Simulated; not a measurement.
# AlGaAs2: freezing in a mode

The task, for AlGaAs2: trace the energy along mode 4.

Program: an electronic-structure code. Level of theory: DFT LDA, scalar-relativistic, plane waves, PAW. These are calculated values, not measurements.

1 further run of the same task is left out (it didn't finish). Runs told in other sessions of the task aren't counted.

## Step 1: The structure to begin with

The structure is trigonal, space group R3m (No. 160). Conventional cell: a = 4.011 Å, b = 4.011 Å, c = 19.638 Å, α = 90.00°, β = 90.00°, γ = 120.00°. Around Al (site symmetry 3m) lie 4 As at 2.45 to 2.46 Å. Ga (site symmetry 3m) is surrounded by 4 As at 2.46 Å. Around As (site symmetry 3m) lie 1 Al at 2.46 Å and 3 Ga at 2.46 Å. As (site symmetry 3m) has 3 Al at 2.45 Å and 1 Ga at 2.46 Å in its first shell of neighbours.

Coordinates:

```
CELL_PARAMETERS angstrom
2.00566 1.15797 6.54588
-2.00566 1.15797 6.54588
0.00000 -2.31594 6.54588
ATOMIC_POSITIONS crystal
Al 0.99976 0.99976 0.99976
Ga 0.50013 0.50013 0.50013
As 0.12484 0.12484 0.12484
As 0.62527 0.62527 0.62527
```

It goes back to an entry of the Materials Project, which need not be the stable form.

The cell is taken as given, not relaxed at this level.

## Step 2: The reference cell

The reference gives a free energy of -13768.7576 eV, pressure -2.02 GPa, largest force 0.061 eV/Å and gap on the mesh 0.69 eV. It was computed beforehand with the settings of the runs below.

## Step 3: Next: freezing in a mode

Mode 4 of the phonon run on this cell, counted from the lowest, is frozen in: each atom moves by x times its row below, so x is the largest displacement.

```
atom      ux     uy     uz
 Al1   0.984  0.000  0.000
 Ga2  -0.725  0.000  0.000
 As3  -0.680  0.000  0.000
 As4   1.000  0.000  0.000
```

## Step 4: Point x = -0.200 Å

input.yaml reads:

```yaml
crystal:
  lattice:
    - [2.0056614335, 1.1579691685, 6.5458783057]
    - [-2.0056614335, 1.1579691685, 6.5458783057]
    - [0.0, -2.3159383371, 6.5458783057]
  atoms:
    - { symbol: Al, position: [0.9506933869, 1.0488243731, 0.99975888] }
    - { symbol: Ga, position: [0.536257889, 0.464000011, 0.50012895] }
    - { symbol: As, position: [0.1587510204, 0.0909374596, 0.12484424] }
    - { symbol: As, position: [0.5754100663, 0.6751277937, 0.62526893] }
basis:
  ecutwfc: 420
kpoints:
  mp_grid: { grid: [12, 12, 12] }
hamiltonian:
  xc: lda
scf:
  occupations: { method: gaussian, width: 0.05 }
output:
  forces: true
  stress: true
  eigenvalues: true
  write_density: true
  write_potential: true
  elf: true
  volumetric_format: npy
```

Command:

```sh
$ dft run input.yaml --threads 2 --pin off --max-ram 5120MiB --backend cpu --events-out ev --progress --plain --runs-dir out
```

Output:

```text
Warning: RAYON_NUM_THREADS=2 ignored (pool sized by the plan → 2); use --threads N
basis.fft_grid_basis auto: the FFT boxes are laid along the combinations [[1, -1, 0], [0, 1, 0], [0, -1, 1]] of the cell's own vectors, 4.011, 6.943 and 4.011 Å long. The dense box has 27×48×27 points. Along the cell's own vectors, as sized, it would have 48×48×48, 3.16 times as many. basis.fft_grid_basis: typed keeps the cell's own vectors: state it where this run's energies or levels are differenced outside the engine with another run's, or held beside a run that keeps those vectors. Those combinations have planes normal to reciprocal vector 3, as the cell's own vectors have. Each planar average written beside output.write_density, output.write_potential has a row for each plane of the box: 27. The volumetric files lie along those combinations, not along the cell's own vectors: a cube or XSF file states them, and fields.json those of NumPy files.
Engine: dft, aarch64-unknown-linux-gnu
Pseudopotentials: kind: paw
Pseudopotential: Al, paw, valence charge 3, recommended cutoff 420 eV (normal), Al.paw
Pseudopotential: Ga, paw, valence charge 13, recommended cutoff 420 eV (normal), Ga.paw
Pseudopotential: As, paw, valence charge 15, recommended cutoff 420 eV (normal), As.paw
Functional definition: SPW92
  exchange = slater_x
  correlation = pw_c
Crystal: 4 atoms, lattice volume = 91.217 Å³
Basis set: ecut = 420 eV, 1779 PW (Γ), FFT grids on a1−a2, a2, −a2+a3
Bands: 28, of which v1, the nominal top of the filled ones, is band 23 counted from 1 (22 counted from 0)
Symmetry: 1 space group operations
Space group: P1 (ITA 1), of the structure as read, at distance tolerance 4.5e-5 Å
k-points: 868 of 1728 (time reversal used)
Non-local potential: Al, projectors of the file, l = 0: 2, l = 1: 2, l = 2: 1
Non-local potential: Ga, projectors of the file, l = 0: 2, l = 1: 2, l = 2: 3, l = 3: 1
Non-local potential: As, projectors of the file, l = 0: 2, l = 1: 2, l = 2: 3, l = 3: 1
PAW form: soft (Blöchl's): semilocal exchange-correlation on the pseudo side does not see the compensation charge
PAW frozen core: Al, regenerated for the run's functional, and the local potential with it (the file was generated under x = pbe(κ = 0.804, μ = 0.2195149727645171), c = pbe(β = 0.06672455060314922))
PAW frozen core: Ga, regenerated for the run's functional, and the local potential with it (the file was generated under x = pbe(κ = 0.804, μ = 0.2195149727645171), c = pbe(β = 0.06672455060314922))
PAW frozen core: As, regenerated for the run's functional, and the local potential with it (the file was generated under x = pbe(κ = 0.804, μ = 0.2195149727645171), c = pbe(β = 0.06672455060314922))
PAW one-centre angular grid: Al, 110 points (default); XC on 64 Gauss nodes
PAW one-centre angular grid: Ga, 590 points (default); XC on 64 Gauss nodes
PAW one-centre angular grid: As, 590 points (default); XC on 64 Gauss nodes
Initial density: superposition of atomic densities (neutral atoms: chi_scale 0, normalization atom), corrected by the library's trained network
Initial wavefunctions: pseudopotential atomic-orbital guess
Functional: x = slater, c = lda
SCF iter   1: F=—  HF=-13768.703933 eV  |F-HF|=—  |Δ(HF+E_count)|=         —  Δρ=4.65e-3  dr2=1.56e-2  ethr=1.77e-3  ⟨swp⟩=6.1  Hψ=106079  notcnv=0
preconditioner: auto → Resta (q_TF=auto, 2.434 Å⁻¹)  ε∞=3.5  [insulator: Δε(μ)=0.579 eV  Ē_g=12.501 eV  σ=0.050 eV  W_gap=1.00  n_scr=28 (ndim 8)  ℏωp=19.8 eV  f_vac=0.034  D(μ)=0.00/eV (n_scr^D=0)  ε∞_Penn≈3.5]
SCF iter   2: F=—  HF=-13768.698893 eV  |F-HF|=—  |Δ(HF+E_count)|=   5.04e-3  Δρ=2.62e-3  dr2=3.88e-3  ethr=3.40e-5  ⟨swp⟩=1.1  Hψ=31306  notcnv=0  defer=29
SCF iter   3: F=—  HF=-13768.698349 eV  |F-HF|=—  |Δ(HF+E_count)|=   5.45e-4  Δρ=5.60e-4  dr2=2.98e-4  ethr=8.43e-6  ⟨swp⟩=2.0  Hψ=32722  notcnv=0  defer=29
SCF iter   4: F=—  HF=-13768.698269 eV  |F-HF|=—  |Δ(HF+E_count)|=   7.97e-5  Δρ=2.19e-4  dr2=4.63e-5  ethr=6.48e-7  ⟨swp⟩=2.0  Hψ=35845  notcnv=0  defer=29
SCF iter   5: F=—  HF=-13768.698245 eV  |F-HF|=—  |Δ(HF+E_count)|=   2.40e-5  Δρ=7.85e-5  dr2=6.28e-6  ethr=1.01e-7  ⟨swp⟩=2.0  Hψ=33155  notcnv=0  defer=77
SCF iter   6: F=—  HF=-13768.698246 eV  |F-HF|=—  |Δ(HF+E_count)|=   1.40e-6  Δρ=1.36e-5  dr2=2.38e-7  ethr=1.37e-8  ⟨swp⟩=2.3  Hψ=33035  notcnv=0  defer=101
SCF iter   7: F=-13768.698246 eV  HF=-13768.698246 eV  |F-HF|=1.79e-8  |Δ(HF+E_count)|=   8.25e-9  Δρ=4.32e-6  dr2=2.09e-8  ethr=2.17e-10  ⟨swp⟩=12.1  Hψ=190174  notcnv=0
SCF 1 converged in 7 iterations: F = -13768.698246 eV  dr2 = 2.09e-8
  Residual-converged pass: ⟨swp⟩=1.0  Hψ=27790  notcnv=0  max |occ|·‖R‖ = 7.1e-9 eV (tolerance 1.0e-8 eV)  dr2=2.09e-8  dr2_onsite=2.41e-8  max |Δocc| = 3.0e-29
SCF converged after 7 iterations
Free energy (F): -13768.698246 eV
Harris-Foulkes:  -13768.698246 eV  (|F-HF|=1.79e-8)
Internal energy: -13768.698246 eV  (E = F + TS)
E sigma→0 (E₀):  -13768.698246 eV
Fermi energy:    7.267293 eV
--- Per-component energies (eV) ---
  E_band       = -606.621519
  E_kinetic    = 346.762678
  E_local      = -6406.286223  (includes V_loc(G=0)·N_el)
  E_nonlocal   = -892.678364
  E_hartree    = 3278.978154
  E_xc         = -265.903498
  E_vxc        = -246.909875  (∫ρ·V_xc dr)
  E_paw        = -5864.285525  (= ΣΔE_a)
  E_vpaw       = 34.534938  (= ΣTr[D̂ρ^β])
  E_aug_tail   = -0.000122  (compensation charges beyond the density's cutoff)
  E_ewald      = -3971.220003
  E_core_change = 5.934657  (= ΣΔE_core)
  E_smearing   = -0.000000  (= −TS)
  E_closure    = 0.000000  (closes the sum)
  Σ components = -13768.698246   (vs F -13768.698246, Δ=0.00e0)
--- Forces (eV/Å), atoms counted from 1 ---
  atom   1  Al     0.09579875    -0.00585035     0.07765521
  atom   2  Ga    -0.17595793    -0.01106950     0.12020257
  atom   3  As    -0.18422219     0.01081088    -0.05029558
  atom   4  As     0.26438447     0.00610929    -0.14756547
  max |Σ_I F_I| component: 3.27e-6 eV/Å
--- Stress (GPa, compression-positive) ---
       -2.300565       0.079661       0.059744
        0.079662      -1.952794      -0.076569
        0.059744      -0.076568      -2.691537
  P = ⅓ Tr σ = -2.3150 GPa (-23.150 kbar)
--- Band table (eV; the first three rows and the last of 868) ---
  k-point 0: bands = ["-28.1013", "-28.0991", "-28.0785", "-28.0737", "-28.0707", "-27.9335", "-27.9221", "-27.9201", "-27.9050", "-27.9011", "-7.8141", "-7.7741", "-7.7677", "-7.7096", "-7.7081", "-5.3972", "-3.8210", "0.8416", "5.9047", "5.9522", "6.8308", "6.8789", "6.9556", "7.5790", "8.6728", "10.8327", "10.8414", "10.9225"]
  k-point 1: bands = ["-28.1013", "-28.0991", "-28.0785", "-28.0737", "-28.0707", "-27.9335", "-27.9221", "-27.9201", "-27.9050", "-27.9011", "-7.8146", "-7.7749", "-7.7669", "-7.7098", "-7.7086", "-5.3286", "-3.7783", "0.8928", "5.3360", "5.7743", "6.0405", "6.6717", "6.8446", "8.3891", "9.1831", "10.7479", "11.0590", "11.0986"]
  k-point 2: bands = ["-28.1011", "-28.0991", "-28.0785", "-28.0736", "-28.0707", "-27.9334", "-27.9222", "-27.9201", "-27.9048", "-27.9010", "-7.8177", "-7.7769", "-7.7630", "-7.7118", "-7.7083", "-5.1272", "-3.6592", "1.0245", "4.3183", "4.7679", "5.6291", "6.2914", "6.5194", "9.1422", "9.7691", "10.4992", "11.4541", "11.6899"]
  k-point 867: bands = ["-28.1013", "-28.0991", "-28.0785", "-28.0737", "-28.0707", "-27.9335", "-27.9221", "-27.9201", "-27.9050", "-27.9012", "-7.8152", "-7.7741", "-7.7678", "-7.7095", "-7.7080", "-4.9221", "-4.6009", "2.8312", "3.4800", "6.1304", "6.2003", "6.4273", "6.5668", "8.3549", "9.1020", "11.2108", "11.3874", "11.8325"]
```

Wall time 2.4 min (2 threads of Arm Neoverse V1, shared host); peak memory 1.7 GiB.

Density in a lattice plane of the grid's cell (edges 4.01 and 4.01 Å, at 0.375 of the third edge), which holds As.

Ten even steps from '0' (0.03 e/Å³) to '9' (28.51 e/Å³):
```
000000100000000000000000
000000000000000000000000
000000000000000000000000
000000000000000000000000
000000000000000000000000
000000000000000000000000
000000000000000000000000
000000000000000000000000
000000000000000000000000
000000000000000000000000
000000000000000000000000
000000000000000000000000
000000000000000000000000
011000000000000000000000
123221000000000000000000
135653100000000000000000
136996310000000000000000
014898520000000000000000
001466521000000000000000
000122210000000000000000
```
Columns run along the first of these edges and rows up along the second, over one cell in 24 and 20 even steps from the bottom left corner. Atoms in the plane (fractional): As at (0.16, 0.12).

ELF in the same plane.

Ten even steps from ' ' (0.02) to '@' (0.75):
```
####%%%%####**####%%%%%%##**==::..      ..::==**
**####%%%%%%%%%%%%%%%%%%##**==::..        ..::==
==++##%%%%@@@@@@@@@@@@%%##**==::..          ..::
::--++##%%@@@@@@@@@@@@%%##**==::..            ..
..::--++**##%%%%%%%%%%%%##++==::..              
  ..::--==++************++++==--....            
......::--==================----::..............
::::::----------------------------::::::::::::::
============----------------------==============
**********++==--------------------==++**********
####%%%%%%##**++------------------++**##########
%%%%%%%%@@@@%%##++==--------------++##%%%%%%%%%%
%%##%%%%@@@@@@@@%%++==------------++##%%@@@@%%%%
##****##%%%%@@@@@@%%**==----------++##%%@@@@%%%%
**==--==++##%%@@@@@@%%**==--------++##%%@@@@%%##
++--::::::==**%%@@@@@@%%**==------==**%%@@@@%%##
**--::::::::--**%%@@@@%%##++==----==++##%%%%%%%%
##++::::::::::==##%%%%%%##**==--::::--++##%%%%%%
%%##++--::::::==**%%%%%%##**==::....::--++**####
######**==--==++**%%%%%%##**==::........--++**##
```
Columns run along the first of these edges and rows up along the second, over one cell in 24 and 20 even steps from the bottom left corner. Atoms in the plane (fractional): As at (0.16, 0.12).

Both are smooth fields of the valence electrons: close to the nuclei they are not physical.

Outside the cores ELF peaks at 0.92 on the Al–As line, 1.1 Å from Al; 0.77 on the As–Ga line, 1.1 Å from As.

## Step 5: Point x = 0.150 Å

input.yaml reads:

```yaml
crystal:
  lattice:
    - [2.0056614335, 1.1579691685, 6.5458783057]
    - [-2.0056614335, 1.1579691685, 6.5458783057]
    - [0.0, -2.3159383371, 6.5458783057]
  atoms:
    - { symbol: Al, position: [1.0365579998, 0.9629597602, 0.99975888] }
    - { symbol: Ga, position: [0.4730322458, 0.5272256542, 0.50012895] }
    - { symbol: As, position: [0.0994141547, 0.1502743253, 0.12484424] }
    - { symbol: As, position: [0.6626630778, 0.5878747822, 0.62526893] }
basis:
  ecutwfc: 420
kpoints:
  mp_grid: { grid: [12, 12, 12] }
hamiltonian:
  xc: lda
scf:
  occupations: { method: gaussian, width: 0.05 }
output:
  forces: true
  stress: true
  eigenvalues: true
```

Command:

```sh
$ dft run input.yaml --threads 2 --pin off --max-ram 5120MiB --backend cpu --events-out ev --progress --plain --runs-dir out
```

Output, shortened:

```text
[...]
SCF converged after 7 iterations
Free energy (F): -13768.724665 eV
[...]
E sigma→0 (E₀):  -13768.724665 eV
Fermi energy:    7.255589 eV
[...]
--- Forces (eV/Å), atoms counted from 1 ---
  atom   1  Al    -0.06964568    -0.00329114     0.03607363
  atom   2  Ga     0.12963191    -0.00625953     0.07604293
  atom   3  As     0.13365897     0.00613229    -0.00363599
  atom   4  As    -0.19364734     0.00341917    -0.10847991
[...]
--- Stress (GPa, compression-positive) ---
       -2.183144      -0.057371      -0.048166
       -0.057372      -1.988959      -0.042794
       -0.048166      -0.042794      -2.399287
  P = ⅓ Tr σ = -2.1905 GPa (-21.905 kbar)
--- Band table (eV; the first three rows and the last of 868) ---
  k-point 0: bands = ["-28.0978", "-28.0963", "-28.0747", "-28.0719", "-28.0688", "-27.9349", "-27.9232", "-27.9217", "-27.9061", "-27.9030", "-7.8162", "-7.7734", "-7.7686", "-7.7088", "-7.7077", "-5.4036", "-3.8226", "0.8213", "5.9012", "5.9373", "6.8626", "6.8885", "6.9255", "7.5857", [...]
[...]
```

Wall time 94 s (2 threads of Arm Neoverse V1, shared host); peak memory 1.7 GiB.

## Step 6: Point x = -0.100 Å

input.yaml reads:

```yaml
crystal:
  lattice:
    - [2.0056614335, 1.1579691685, 6.5458783057]
    - [-2.0056614335, 1.1579691685, 6.5458783057]
    - [0.0, -2.3159383371, 6.5458783057]
  atoms:
    - { symbol: Al, position: [0.9752261334, 1.0242916266, 0.99975888] }
    - { symbol: Ga, position: [0.5181934195, 0.4820644805, 0.50012895] }
    - { symbol: As, position: [0.1417976302, 0.1078908498, 0.12484424] }
    - { symbol: As, position: [0.6003394982, 0.6501983618, 0.62526893] }
basis:
  ecutwfc: 420
kpoints:
  mp_grid: { grid: [12, 12, 12] }
hamiltonian:
  xc: lda
scf:
  occupations: { method: gaussian, width: 0.05 }
output:
  forces: true
  stress: true
  eigenvalues: true
```

Command:

```sh
$ dft run input.yaml --threads 2 --pin off --max-ram 5120MiB --backend cpu --events-out ev --progress --plain --runs-dir out
```

Output, shortened:

```text
[...]
SCF converged after 7 iterations
Free energy (F): -13768.743106 eV
[...]
E sigma→0 (E₀):  -13768.743106 eV
Fermi energy:    7.248856 eV
[...]
--- Forces (eV/Å), atoms counted from 1 ---
  atom   1  Al     0.04527169    -0.00146280     0.00461485
  atom   2  Ga    -0.08518182    -0.00279256     0.04249730
  atom   3  As    -0.08680013     0.00274255     0.03151723
  atom   4  As     0.12670914     0.00151369    -0.07862923
[...]
--- Stress (GPa, compression-positive) ---
       -2.101414       0.037078       0.033692
        0.037078      -2.015633      -0.018929
        0.033692      -0.018929      -2.174412
  P = ⅓ Tr σ = -2.0972 GPa (-20.972 kbar)
--- Band table (eV; the first three rows and the last of 868) ---
  k-point 0: bands = ["-28.0951", "-28.0942", "-28.0716", "-28.0705", "-28.0677", "-27.9358", "-27.9239", "-27.9230", "-27.9067", "-27.9046", "-7.8177", "-7.7726", "-7.7695", "-7.7082", "-7.7074", "-5.4083", "-3.8237", "0.8067", "5.9005", "5.9247", "6.8855", "6.8924", "6.9071", "7.5906", [...]
[...]
```

It took 94 s on 2 threads of Arm Neoverse V1, shared host; peak memory 1.7 GiB.

[end of part 1 of 2]
